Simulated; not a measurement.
# BaZnF2: one candidate of a structure search, part 3 of 4

Where does this trial cell of BaZnF2 go when cell and atoms are let free?

DFT PBE, scalar-relativistic, plane waves, PAW. Earlier steps stand in the parts before.

**5. Relaxation on the finer mesh**

The end of the coarse run is made exact in the group found at a tolerance of 0.06 Å and reduced to its primitive cell.

input.yaml reads:

```yaml
crystal:
  lattice:
    - [3.4697832992, 0.0, 0.0]
    - [0.0, 3.4697832992, 0.0]
    - [0.0, 0.0, 8.1990498722]
  atoms:
    - { symbol: Ba, position: [0.0, 0.0, 0.0] }
    - { symbol: Zn, position: [0.0, 0.0, 0.5] }
    - { symbol: F, position: [0.5, 0.5, 0.1517590755] }
    - { symbol: F, position: [0.5, 0.5, 0.8482409245] }
basis:
  ecutwfc: 420
kpoints:
  mp_grid: { grid: [10, 10, 6] }
hamiltonian:
  xc: pbe
scf:
  occupations: { method: gaussian, width: 0.01 }
output:
  forces: true
  stress: true
  eigenvalues: true
  write_density: true
  write_potential: true
  elf: true
  volumetric_format: npy
relax:
  adjacent_minimum: "off"
  f_tol: 0.01
  max_steps: 80
  cell: { stress_tol: 0.05 }
```

On the command line:

```console
> dft run input.yaml --threads 1 --pin off --max-ram 2560MiB --backend cpu --events-out ev --progress --plain --runs-dir out
```

What it wrote:

```text
Warning: RAYON_NUM_THREADS=1 ignored (pool sized by the plan → 1); use --threads N
Engine: dft, aarch64-unknown-linux-gnu
Pseudopotentials: kind: paw
Pseudopotential: Ba, paw, valence charge 10, recommended cutoff 420 eV (normal), Ba.paw
Pseudopotential: Zn, paw, valence charge 12, recommended cutoff 420 eV (normal), Zn.paw
Pseudopotential: F, paw, valence charge 7, recommended cutoff 420 eV (normal), F.paw
Functional definition: PBE
  parameter kappa = 0.804
  parameter beta = 0.06672455060314922
  exchange = pbe_x(kappa = kappa, mu = beta*pi^2/3)
  correlation = pbe_c(beta = beta)
Crystal: 4 atoms, lattice volume = 98.712 Å³
Basis set: ecut = 420 eV, 1895 PW (Γ), exchange–correlation on 48×48×120 points (8 copies of the dense FFT grid, shifted against one another)
Bands: 22, of which v1, the nominal top of the filled ones, is band 18 counted from 1 (17 counted from 0)
Symmetry: 16 space group operations
Space group: P4/mmm (ITA 123), of the structure as read, at distance tolerance 4.6e-5 Å
k-points: 84 of 600
Non-local potential: Ba, projectors of the file, l = 0: 3, l = 1: 2, l = 2: 2, l = 3: 2
Non-local potential: Zn, projectors of the file, l = 0: 2, l = 1: 2, l = 2: 3, l = 3: 1
Non-local potential: F, projectors of the file, l = 0: 2, l = 1: 2, l = 2: 1
PAW form: soft (Blöchl's): semilocal exchange-correlation on the pseudo side does not see the compensation charge
PAW one-centre angular grid: Ba, 194 points (default); XC on 64 Gauss nodes
PAW one-centre angular grid: Zn, 590 points (default); XC on 64 Gauss nodes
PAW one-centre angular grid: F, 110 points (default); XC on 64 Gauss nodes
Initial density: superposition of atomic densities (neutral atoms: chi_scale 0, normalization atom), corrected by the library's trained network
Initial wavefunctions: pseudopotential atomic-orbital guess
Functional: x = pbe(κ = 0.804, μ = 0.2195149727645171), c = pbe(β = 0.06672455060314922)
SCF iter   1: F=—  HF=-10889.149768 eV  |F-HF|=—  |Δ(HF+E_count)|=         —  Δρ=2.81e-3  dr2=5.52e-2  ethr=1.77e-3  ⟨swp⟩=9.3  Hψ=11536  notcnv=0
preconditioner: auto → Resta (q_TF=auto, 2.306 Å⁻¹)  ε∞=5.2  [insulator: Δε(μ)=0.655 eV  Ē_g=9.944 eV  σ=0.010 eV  W_gap=1.00  n_scr=18 (ndim 8)  ℏωp=20.5 eV  f_vac=0.100  D(μ)=0.00/eV (n_scr^D=0)  ε∞_Penn≈5.2]
SCF iter   2: F=—  HF=-10889.138885 eV  |F-HF|=—  |Δ(HF+E_count)|=   1.09e-2  Δρ=2.08e-3  dr2=2.82e-2  ethr=1.53e-4  ⟨swp⟩=2.6  Hψ=2896  notcnv=0
SCF iter   3: F=—  HF=-10889.127653 eV  |F-HF|=—  |Δ(HF+E_count)|=   1.12e-2  Δρ=1.73e-3  dr2=5.33e-3  ethr=7.84e-5  ⟨swp⟩=3.2  Hψ=3460  notcnv=0
SCF iter   4: F=—  HF=-10889.125276 eV  |F-HF|=—  |Δ(HF+E_count)|=   2.38e-3  Δρ=6.33e-4  dr2=7.59e-4  ethr=1.48e-5  ⟨swp⟩=3.1  Hψ=4129  notcnv=0
SCF iter   5: F=—  HF=-10889.125346 eV  |F-HF|=—  |Δ(HF+E_count)|=   6.92e-5  Δρ=6.94e-4  dr2=3.23e-4  ethr=2.11e-6  ⟨swp⟩=2.9  Hψ=3728  notcnv=0
SCF iter   6: F=—  HF=-10889.125288 eV  |F-HF|=—  |Δ(HF+E_count)|=   5.78e-5  Δρ=2.12e-4  dr2=4.10e-5  ethr=8.98e-7  ⟨swp⟩=2.0  Hψ=3532  notcnv=0
SCF iter   7: F=—  HF=-10889.125255 eV  |F-HF|=—  |Δ(HF+E_count)|=   3.26e-5  Δρ=5.16e-5  dr2=3.64e-6  ethr=1.14e-7  ⟨swp⟩=2.0  Hψ=2856  notcnv=0
SCF iter   8: F=—  HF=-10889.125260 eV  |F-HF|=—  |Δ(HF+E_count)|=   5.00e-6  Δρ=1.29e-5  dr2=2.07e-7  ethr=1.01e-8  ⟨swp⟩=2.0  Hψ=2856  notcnv=0
SCF iter   9: F=-10889.125261 eV  HF=-10889.125261 eV  |F-HF|=1.57e-8  |Δ(HF+E_count)|=   3.75e-7  Δρ=3.14e-6  dr2=1.82e-8  ethr=2.78e-10  ⟨swp⟩=9.5  Hψ=14006  notcnv=0
SCF 1 converged in 9 iterations: F = -10889.125261 eV  dr2 = 1.82e-8
relax step   1: F+E_penalty+E_count = -10889.12526058 eV  Δ(F+E_penalty+E_count) = +0.000e0 eV  max|allowed force component| = 1.977e-3 eV/Å  Δτ_max = 0.0000 Å  P = +0.090 GPa  Ω = 98.712 Å³  (9 SCF iters, dr2 threshold 1.00e-7 eV, accepted)
Crystal: 4 atoms, lattice volume = 99.030 Å³
Initial density: handed on by an earlier stage of this run
Initial wavefunctions: those handed on with the density
iter 1 solved again at ethr=8.97e-7 eV; its pass at ethr=3.10e-3 eV (dr2=3.23e-4 eV) is discarded
SCF iter   1: F=—  HF=-10889.125702 eV  |F-HF|=—  |Δ(HF+E_count)|=         —  Δρ=6.24e-4  dr2=3.29e-4  ethr=8.97e-7  ⟨swp⟩=2.0  Hψ=11813  notcnv=0
preconditioner: auto → Resta (q_TF=auto, 2.305 Å⁻¹)  ε∞=5.3  [insulator: Δε(μ)=0.099 eV  Ē_g=9.910 eV  σ=0.010 eV  W_gap=1.00  n_scr=18 (ndim 8)  ℏωp=20.4 eV  f_vac=0.102  D(μ)=0.00/eV (n_scr^D=0)  ε∞_Penn≈5.3]
SCF iter   2: F=—  HF=-10889.125615 eV  |F-HF|=—  |Δ(HF+E_count)|=   8.73e-5  Δρ=2.85e-4  dr2=8.86e-5  ethr=8.97e-7  ⟨swp⟩=2.0  Hψ=2366  notcnv=0
SCF iter   3: F=—  HF=-10889.125530 eV  |F-HF|=—  |Δ(HF+E_count)|=   8.49e-5  Δρ=1.28e-4  dr2=3.12e-5  ethr=2.46e-7  ⟨swp⟩=2.1  Hψ=3202  notcnv=0
SCF iter   4: F=—  HF=-10889.125521 eV  |F-HF|=—  |Δ(HF+E_count)|=   9.10e-6  Δρ=4.93e-5  dr2=6.57e-6  ethr=8.66e-8  ⟨swp⟩=2.0  Hψ=2807  notcnv=0
SCF iter   5: F=—  HF=-10889.125520 eV  |F-HF|=—  |Δ(HF+E_count)|=   1.13e-6  Δρ=4.99e-5  dr2=2.33e-6  ethr=1.83e-8  ⟨swp⟩=2.0  Hψ=2856  notcnv=0
SCF iter   6: F=-10889.125518 eV  HF=-10889.125518 eV  |F-HF|=1.31e-8  |Δ(HF+E_count)|=   1.20e-6  Δρ=1.58e-5  dr2=2.38e-7  ethr=7.07e-10  ⟨swp⟩=7.9  Hψ=14477  notcnv=0
SCF 2 converged in 6 iterations: F = -10889.125518 eV  dr2 = 2.38e-7
relax step   2: F+E_penalty+E_count = -10889.12551846 eV  Δ(F+E_penalty+E_count) = -2.579e-4 eV  max|allowed force component| = 2.068e-2 eV/Å  Δτ_max = 0.0033 Å  P = +0.073 GPa  Ω = 99.030 Å³  energy of the carried Pulay correction = -5.667e-4 eV  (6 SCF iters, dr2 threshold 2.55e-7 eV, accepted)
Crystal: 4 atoms, lattice volume = 101.275 Å³
Basis set: ecut = 420 eV, 1977 PW (Γ), exchange–correlation on 48×48×120 points (8 copies of the dense FFT grid, shifted against one another)
iter 1 solved again at ethr=7.18e-5 eV; its pass at ethr=3.10e-3 eV (dr2=2.58e-2 eV) is discarded
SCF iter   1: F=—  HF=-10889.134064 eV  |F-HF|=—  |Δ(HF+E_count)|=         —  Δρ=5.88e-3  dr2=2.63e-2  ethr=7.18e-5  ⟨swp⟩=1.4  Hψ=12181  notcnv=0
preconditioner: auto → Resta (q_TF=auto, 2.296 Å⁻¹)  ε∞=5.1  [insulator: Δε(μ)=0.235 eV  Ē_g=9.925 eV  σ=0.010 eV  W_gap=1.00  n_scr=18 (ndim 8)  ℏωp=20.2 eV  f_vac=0.146  D(μ)=0.00/eV (n_scr^D=0)  ε∞_Penn≈5.1]
SCF iter   2: F=—  HF=-10889.125692 eV  |F-HF|=—  |Δ(HF+E_count)|=   8.37e-3  Δρ=2.62e-3  dr2=6.37e-3  ethr=7.18e-5  ⟨swp⟩=2.2  Hψ=2788  notcnv=0
SCF iter   3: F=—  HF=-10889.123484 eV  |F-HF|=—  |Δ(HF+E_count)|=   2.21e-3  Δρ=1.09e-3  dr2=1.51e-3  ethr=1.77e-5  ⟨swp⟩=2.7  Hψ=3468  notcnv=0
SCF iter   4: F=—  HF=-10889.123077 eV  |F-HF|=—  |Δ(HF+E_count)|=   4.07e-4  Δρ=3.28e-4  dr2=3.18e-4  ethr=4.20e-6  ⟨swp⟩=2.9  Hψ=3482  notcnv=0
SCF iter   5: F=—  HF=-10889.123005 eV  |F-HF|=—  |Δ(HF+E_count)|=   7.17e-5  Δρ=3.18e-4  dr2=8.79e-5  ethr=8.84e-7  ⟨swp⟩=2.2  Hψ=3211  notcnv=0
SCF iter   6: F=—  HF=-10889.122909 eV  |F-HF|=—  |Δ(HF+E_count)|=   9.67e-5  Δρ=1.21e-4  dr2=1.65e-5  ethr=2.44e-7  ⟨swp⟩=2.0  Hψ=2862  notcnv=0
SCF iter   7: F=—  HF=-10889.122908 eV  |F-HF|=—  |Δ(HF+E_count)|=   1.04e-6  Δρ=1.89e-5  dr2=5.71e-7  ethr=4.59e-8  ⟨swp⟩=2.6  Hψ=3088  notcnv=0
SCF iter   8: F=-10889.122908 eV  HF=-10889.122908 eV  |F-HF|=4.80e-8  |Δ(HF+E_count)|=   3.91e-7  Δρ=5.52e-6  dr2=3.77e-8  ethr=2.48e-10  ⟨swp⟩=8.4  Hψ=15515  notcnv=0
SCF 3 converged in 8 iterations: F = -10889.122908 eV  dr2 = 3.77e-8
relax step   3: F+E_penalty+E_count = -10889.12290802 eV  Δ(F+E_penalty+E_count) = +2.610e-3 eV  max|allowed force component| = 5.276e-2 eV/Å  Δτ_max = 0.0374 Å  P = +0.086 GPa  Ω = 101.275 Å³  energy of the carried Pulay correction = -4.383e-3 eV  (8 SCF iters, dr2 threshold 8.92e-8 eV, accepted)
[... from here on, the SCF cycles and remarks between the steps are left out ...]
relax step   4: F+E_penalty+E_count = -10889.12393741 eV  Δ(F+E_penalty+E_count) = -1.029e-3 eV  max|allowed force component| = 1.086e-2 eV/Å  Δτ_max = 0.0129 Å  P = -0.057 GPa  Ω = 100.935 Å³  energy of the carried Pulay correction = -3.783e-3 eV  (7 SCF iters, dr2 threshold 1.74e-7 eV, accepted)
relax step   5: F+E_penalty+E_count = -10889.12419787 eV  Δ(F+E_penalty+E_count) = -2.605e-4 eV  max|allowed force component| = 3.982e-5 eV/Å  Δτ_max = 0.0005 Å  P = +0.006 GPa  Ω = 100.786 Å³  energy of the carried Pulay correction = -3.552e-3 eV  (6 SCF iters, dr2 threshold 9.08e-9 eV, accepted)
relax step   6: F+E_penalty+E_count = -10889.12901069 eV  Δ(F+E_penalty+E_count) = -4.813e-3 eV  max|allowed force component| = 3.239e-4 eV/Å  Δτ_max = 0.0000 Å  P = +0.098 GPa  Ω = 100.786 Å³  stress off target by 1.89e-1 GPa  SCF on the basis re-selected at this cell (its energy is not comparable with the rows above)  (7 SCF iters)
relax step   7: F+E_penalty+E_count = -10889.12814190 eV  Δ(F+E_penalty+E_count) = +8.688e-4 eV  max|allowed force component| = 7.323e-4 eV/Å  Δτ_max = 0.0115 Å  P = +0.024 GPa  Ω = 101.780 Å³  energy of the carried Pulay correction = -1.674e-3 eV  (8 SCF iters, dr2 threshold 8.89e-8 eV, accepted)
relax step   8: F+E_penalty+E_count = -10889.12730766 eV  Δ(F+E_penalty+E_count) = +8.342e-4 eV  max|allowed force component| = 1.791e-3 eV/Å  Δτ_max = 0.0074 Å  P = -0.001 GPa  Ω = 102.357 Å³  energy of the carried Pulay correction = -2.651e-3 eV  (8 SCF iters, dr2 threshold 1.17e-8 eV, accepted)
relax step   9: F+E_penalty+E_count = -10889.13053097 eV  Δ(F+E_penalty+E_count) = -3.223e-3 eV  max|allowed force component| = 2.003e-3 eV/Å  Δτ_max = 0.0000 Å  P = +0.059 GPa  Ω = 102.357 Å³  stress off target by 1.21e-1 GPa  SCF on the basis re-selected at this cell (its energy is not comparable with the rows above)  (7 SCF iters)
relax step  10: F+E_penalty+E_count = -10889.12939609 eV  Δ(F+E_penalty+E_count) = +1.135e-3 eV  max|allowed force component| = 1.849e-3 eV/Å  Δτ_max = 0.0109 Å  P = +0.027 GPa  Ω = 103.280 Å³  energy of the carried Pulay correction = -1.585e-3 eV  (8 SCF iters, dr2 threshold 3.67e-8 eV, accepted)
relax step  11: F+E_penalty+E_count = -10889.12869896 eV  Δ(F+E_penalty+E_count) = +6.971e-4 eV  max|allowed force component| = 1.643e-4 eV/Å  Δτ_max = 0.0044 Å  P = +0.002 GPa  Ω = 103.696 Å³  energy of the carried Pulay correction = -2.326e-3 eV  (10 SCF iters, accepted)
relax step  12: F+E_penalty+E_count = -10889.13130651 eV  Δ(F+E_penalty+E_count) = -2.608e-3 eV  max|allowed force component| = 3.672e-4 eV/Å  Δτ_max = 0.0000 Å  P = +0.025 GPa  Ω = 103.696 Å³  stress off target by 6.65e-2 GPa  SCF on the basis re-selected at this cell (its energy is not comparable with the rows above)  (7 SCF iters)
relax step  13: F+E_penalty+E_count = -10889.13026275 eV  Δ(F+E_penalty+E_count) = +1.044e-3 eV  max|allowed force component| = 1.031e-3 eV/Å  Δτ_max = 0.0084 Å  P = +0.007 GPa  Ω = 104.424 Å³  energy of the carried Pulay correction = -1.235e-3 eV  (8 SCF iters, dr2 threshold 1.11e-8 eV, accepted)
relax step  14: F+E_penalty+E_count = -10889.12993759 eV  Δ(F+E_penalty+E_count) = +3.252e-4 eV  max|allowed force component| = 2.583e-3 eV/Å  Δτ_max = 0.0017 Å  P = -0.005 GPa  Ω = 104.613 Å³  energy of the carried Pulay correction = -1.568e-3 eV  (9 SCF iters, accepted)
iter 1 solved again at ethr=1.33e-6 eV; its pass at ethr=3.10e-3 eV (dr2=4.79e-4 eV) is discarded
SCF iter   1: F=—  HF=-10889.131099 eV  |F-HF|=—  |Δ(HF+E_count)|=         —  Δρ=1.36e-4  dr2=1.66e-6  ethr=1.33e-6  ⟨swp⟩=2.8  Hψ=16018  notcnv=0
eigensolver tolerance schedule: the retry pair's looser diagonalisation over-reported the residual by 287.81 of it (diagonalisation noise at 0.14 of the residual, at the tolerance the schedule requests for it); recorded, not acted on — ethr = c·dr2/N_el stays at c = 1.0e-1
preconditioner: auto → LDOS  [insulator: Δε(μ)=0.014 eV  Ē_g=9.897 eV  σ=0.010 eV  W_gap=0.69  n_scr=18 (ndim 8)  ℏωp=19.9 eV  f_vac=0.179  D(μ)=1.04/eV (n_scr^D=2)  ε∞_Penn≈5.0  β→1.0]
SCF iter   2: F=—  HF=-10889.131661 eV  |F-HF|=—  |Δ(HF+E_count)|=   5.62e-4  Δρ=9.13e-5  dr2=5.46e-6  ethr=4.61e-9  ⟨swp⟩=2.8  Hψ=3691  notcnv=0
SCF iter   3: F=—  HF=-10889.131660 eV  |F-HF|=—  |Δ(HF+E_count)|=   1.19e-6  Δρ=3.81e-5  dr2=1.09e-6  ethr=4.61e-9  ⟨swp⟩=2.6  Hψ=3345  notcnv=0
SCF iter   4: F=—  HF=-10889.131659 eV  |F-HF|=—  |Δ(HF+E_count)|=   2.60e-7  Δρ=7.65e-6  dr2=5.22e-8  ethr=3.02e-9  ⟨swp⟩=2.0  Hψ=2357  notcnv=0
SCF iter   5: F=—  HF=-10889.131659 eV  |F-HF|=—  |Δ(HF+E_count)|=   8.41e-9  Δρ=1.39e-6  dr2=1.42e-9  ethr=1.45e-10  ⟨swp⟩=2.2  Hψ=2611  notcnv=0
SCF iter   6: F=—  HF=-10889.131659 eV  |F-HF|=—  |Δ(HF+E_count)|=  3.53e-10  Δρ=7.17e-7  dr2=5.29e-10  ethr=3.95e-12  ⟨swp⟩=2.0  Hψ=3170  notcnv=0
SCF iter   7: F=-10889.131659 eV  HF=-10889.131659 eV  |F-HF|=1.69e-10  |Δ(HF+E_count)|=  6.55e-11  Δρ=1.65e-7  dr2=2.61e-11  ethr=1.00e-12  ⟨swp⟩=4.4  Hψ=9667  notcnv=0
SCF 15 converged in 7 iterations: F = -10889.131659 eV  dr2 = 2.61e-11
relax step  15: F+E_penalty+E_count = -10889.13165933 eV  Δ(F+E_penalty+E_count) = -1.722e-3 eV  max|allowed force component| = 2.483e-3 eV/Å  Δτ_max = 0.0000 Å  P = +0.005 GPa  Ω = 104.613 Å³  stress off target by 2.94e-2 GPa  SCF on the basis re-selected at this cell (its energy is not comparable with the rows above)  (7 SCF iters)
basis re-selected at this cell: Δ(F+E_penalty+E_count) = -1.722e-3 eV, ΔP = +0.010 GPa vs the last step (what re-selecting the basis moved, of the pressure what is left beyond the Pulay correction that the steps carried, after the strain that the cell walked since its last selection, with what the two solves' SCF thresholds leave and, on support functions, any second-order correction that the steps lacked; it is no measure of the basis error at this ecutwfc). This SCF's stress stands 2.94e-2 GPa from its target on what of the cell is left free (relax.cell.stress_tol is 5.00e-2 GPa) and its largest allowed force component is 2.48e-3 eV/Å (relax.f_tol is 1.00e-2 eV/Å): within both
SCF converged after 7 iterations
Free energy (F): -10889.131659 eV
Harris-Foulkes:  -10889.131659 eV  (|F-HF|=1.69e-10)
Internal energy: -10889.131606 eV  (E = F + TS)
E sigma→0 (E₀):  -10889.131633 eV
Entropy (-TS):   -0.000053 eV (-0.013 meV/atom)
Fermi energy:    5.243614 eV
--- Per-component energies (eV) ---
  E_band       = -182.901070
  E_kinetic    = 711.360268
  E_local      = -3967.347510  (includes V_loc(G=0)·N_el)
  E_nonlocal   = 815.992494
  E_hartree    = 1604.921087
  E_xc         = -464.763203
  E_vxc        = -391.364825  (∫ρ·V_xc dr)
  E_paw        = -7452.437092  (= ΣΔE_a)
  E_vpaw       = -561.387429  (= ΣTr[D̂ρ^β])
  E_aug_tail   = 0.003746  (compensation charges beyond the density's cutoff)
  E_ewald      = -2136.861396
  E_smearing   = -0.000053  (= −TS)
  E_closure    = -0.000000  (closes the sum)
  Σ components = -10889.131659   (vs F -10889.131659, Δ=0.00e0)
--- Forces (eV/Å), atoms counted from 1 ---
  atom   1  Ba     0.00000000     0.00000000     0.00000000
  atom   2  Zn    -0.00000000     0.00000000     0.00000000
  atom   3  F      0.00000000     0.00000000    -0.00248287
  atom   4  F      0.00000000     0.00000000     0.00248287
  max |Σ_I F_I| component: 4.34e-19 eV/Å
--- Stress (GPa, compression-positive) ---
       -0.007708       0.000000       0.000000
        0.000000      -0.007708       0.000000
        0.000000       0.000000       0.029377
  P = ⅓ Tr σ = 0.0047 GPa (0.047 kbar)
--- Band table (eV; the first three rows and the last of 84) ---
  k-point 0: bands = ["-23.8776", "-18.5510", "-18.5115", "-8.5879", "-8.1137", "-8.1137", "-1.4182", "-1.3874", "-1.2670", "-1.2670", "-1.2112", "-1.0369", "-0.0825", "-0.0825", "0.1655", "0.1655", "0.7181", "1.1474", "5.2496", "6.5472", "7.9856", "8.5142"]
  k-point 1: bands = ["-23.8776", "-18.5509", "-18.5115", "-8.5879", "-8.1137", "-8.1137", "-1.4182", "-1.3870", "-1.2669", "-1.2669", "-1.2112", "-1.0250", "-0.0827", "-0.0827", "0.1656", "0.1656", "0.6141", "1.2564", "5.2496", "6.3221", "8.2146", "8.6924"]
  k-point 2: bands = ["-23.8776", "-18.5509", "-18.5115", "-8.5880", "-8.1137", "-8.1137", "-1.4182", "-1.3862", "-1.2668", "-1.2668", "-1.2112", "-0.9998", "-0.0829", "-0.0829", "0.1660", "0.1660", "0.4691", "1.4114", "5.2496", "6.0060", "8.3263", "9.4489"]
  k-point 83: bands = ["-23.2825", "-18.7254", "-18.3724", "-9.7597", "-9.7597", "-8.3694", "-1.3688", "-1.3350", "-1.3350", "-1.2761", "-1.1501", "-0.9824", "-0.8454", "-0.8454", "0.1670", "0.1670", "0.8958", "5.2536", "7.5468", "7.5468", "8.5350", "9.0982"]
--- Relaxed structure (11 steps of the walk, 11 accepted, 4 SCFs on fresh bases) ---
  F+E_penalty+E_count = -10889.13165933 eV   max|allowed force component| = 2.483e-3 eV/Å   (the final SCF, on the basis selected at the relaxed cell)
  cell:  # Å, volume = 104.6132 Å³
    - [3.461277693458051, -1.7933175199040872e-35, 0.0]
    - [1.4120610392945568e-37, 3.461277693458051, 0.0]
    - [0.0, 0.0, 8.731999497104699]
  atoms:
    - { symbol: Ba, position: [2.7468309616524387e-35, 1.571940757531736e-36, 2.0827028110349508e-19] }
    - { symbol: Zn, position: [-6.890792027628343e-35, -5.474690224507081e-36, 0.5] }
    - { symbol: F, position: [0.5, 0.5, 0.14290565814742964] }
    - { symbol: F, position: [0.5, 0.5, 0.8570943418525705] }
```

Run time: 3.1 min. Hardware: 1 thread of Arm Neoverse V1, shared host; peak memory 0.48 GiB.

Step by step:

```
step  energy from step 1 (eV/cell)  largest force component (eV/Å)  pressure (GPa)  volume (Å³)
   1                        0.0000                          0.0020            0.09        98.71
   2                       -0.0003                          0.0207            0.07        99.03
   3                        0.0024                          0.0528            0.09       101.27
   4                        0.0013                          0.0109           -0.06       100.94
   5                        0.0011                          0.0000            0.01       100.79
   6                       -0.0038                          0.0003            0.10       100.79
   7                       -0.0029                          0.0007            0.02       101.78
   8                       -0.0020                          0.0018            0.00       102.36
   9                       -0.0053                          0.0020            0.06       102.36
  10                       -0.0041                          0.0018            0.03       103.28
  11                       -0.0034                          0.0002            0.00       103.70
  12                       -0.0060                          0.0004            0.02       103.70
  13                       -0.0050                          0.0010            0.01       104.42
  14                       -0.0047                          0.0026           -0.01       104.61
  15                       -0.0064                          0.0025            0.00       104.61
```

Step 1 is the start. Steps 6, 9, 12, 15 each repeat the geometry before them on a plane-wave basis chosen anew, so the energy can jump there without any move. The walk judges its steps with a correction for the finite basis (Pulay term) that this column leaves out, so accepted steps can climb here and lower ones be refused.

|  | before | after | change |
| --- | --- | --- | --- |
| a (Å) | 3.470 | 3.461 | -0.2 % |
| b (Å) | 3.470 | 3.461 | -0.2 % |
| c (Å) | 8.199 | 8.732 | +6.5 % |
| volume (Å³/atom) | 24.68 | 26.15 | +6.0 % |
| shortest distance (Å) | 2.489 | 2.496 | +0.3 % |
| space group (0.01 Å) | P4/mmm | P4/mmm | same |

Forces and stress were held to the start's 16 operations: a distortion of lower symmetry was not tested.

Density in a lattice plane of the grid's cell (edges 3.46 and 8.73 Å, at 0.000 of the third edge), which holds Ba and Zn.

Ten even steps from ' ' (0.01 e/Å³) to '@' (45.81 e/Å³):
```
                    
                    
                    
                    
                    
                    
                    
                    
..                  
@@--              --
..                  
                    
                    
                    
                    
                    
                    
                    
                    
                    
```
Columns run along the first of these edges and rows up along the second, over one cell in 10 and 20 even steps from the bottom left corner. Atoms in the plane (fractional): Ba at (0.00, 0.00), Zn at (1.00, 0.50).

ELF in the same plane.

Values, 12 rows by 6 columns:
```
0.83 0.88 0.36 0.02 0.36 0.88
0.45 0.20 0.02 0.01 0.02 0.20
0.01 0.01 0.01 0.00 0.01 0.01
0.42 0.40 0.15 0.03 0.15 0.40
0.18 0.25 0.34 0.14 0.34 0.25
0.14 0.08 0.27 0.18 0.27 0.08
0.18 0.25 0.34 0.14 0.34 0.25
0.42 0.40 0.15 0.03 0.15 0.40
0.01 0.01 0.01 0.00 0.01 0.01
0.45 0.20 0.02 0.01 0.02 0.20
0.83 0.88 0.36 0.02 0.36 0.88
0.04 0.68 0.79 0.03 0.79 0.68
```
Columns run along the first of these edges and rows up along the second, over one cell in 6 and 12 even steps from the bottom left corner. Atoms in the plane (fractional): Ba at (0.00, 0.00), Zn at (1.00, 0.50).

Both are smooth fields of the valence electrons: close to the nuclei they are not physical.

Maxima of ELF outside the ion cores: 0.83 in the shell around F, 0.6 Å from F.

(Part 3 of 4 ends here.)
